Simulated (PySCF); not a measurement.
Si:

```
Si
1.0
     0.00000    2.72185    2.72185
     2.72185    0.00000    2.72185
     2.72185    2.72185    0.00000
Si
2
Direct
  0.00000 0.00000 0.00000
  0.25000 0.25000 0.25000
```

Program: PySCF 2.14.0. Alike in all runs: task atomic charges; potentials or basis gth-tzvp/gth-pbe (potentials made for PBE); no spin polarisation; cell as given; k mesh 2 × 2 × 2; smearing fixed; the mesh is coarse, so values aren't converged.

**Question.** Order these runs on this cell by their band gap on the k mesh, lowest first.
A. level HF; exxdiv ewald; three-centre integrals read from an earlier run's file
B. level r2SCANh; exxdiv ewald; grid for exchange and correlation uniform; three-centre integrals read from an earlier run's file
C. level r2SCAN; grid for exchange and correlation uniform; three-centre integrals read from an earlier run's file
D. level r2SCAN0; exxdiv ewald; grid for exchange and correlation uniform; three-centre integrals read from an earlier run's file
E. level LDA; grid for exchange and correlation uniform

**Answer.** E (0.43 eV), C (0.81 eV), B (1.49 eV), D (2.52 eV), A (8.43 eV).

Caveats: all runs use coarse meshes; the basis of atomic orbitals isn't converged, which shifts pressures, moduli and gaps; on so small a mesh gaps with full-range exact exchange can be off by tenths of an eV to over 1 eV (some runs).

A k mesh can miss the band edges.

Run times: 5 timed runs behind this (inputs of 2 atoms) took 8.8 to 29 s of wall time each (median 14 s), on 4 threads of Intel Xeon at 2.7 GHz. The hosts were shared with other jobs.
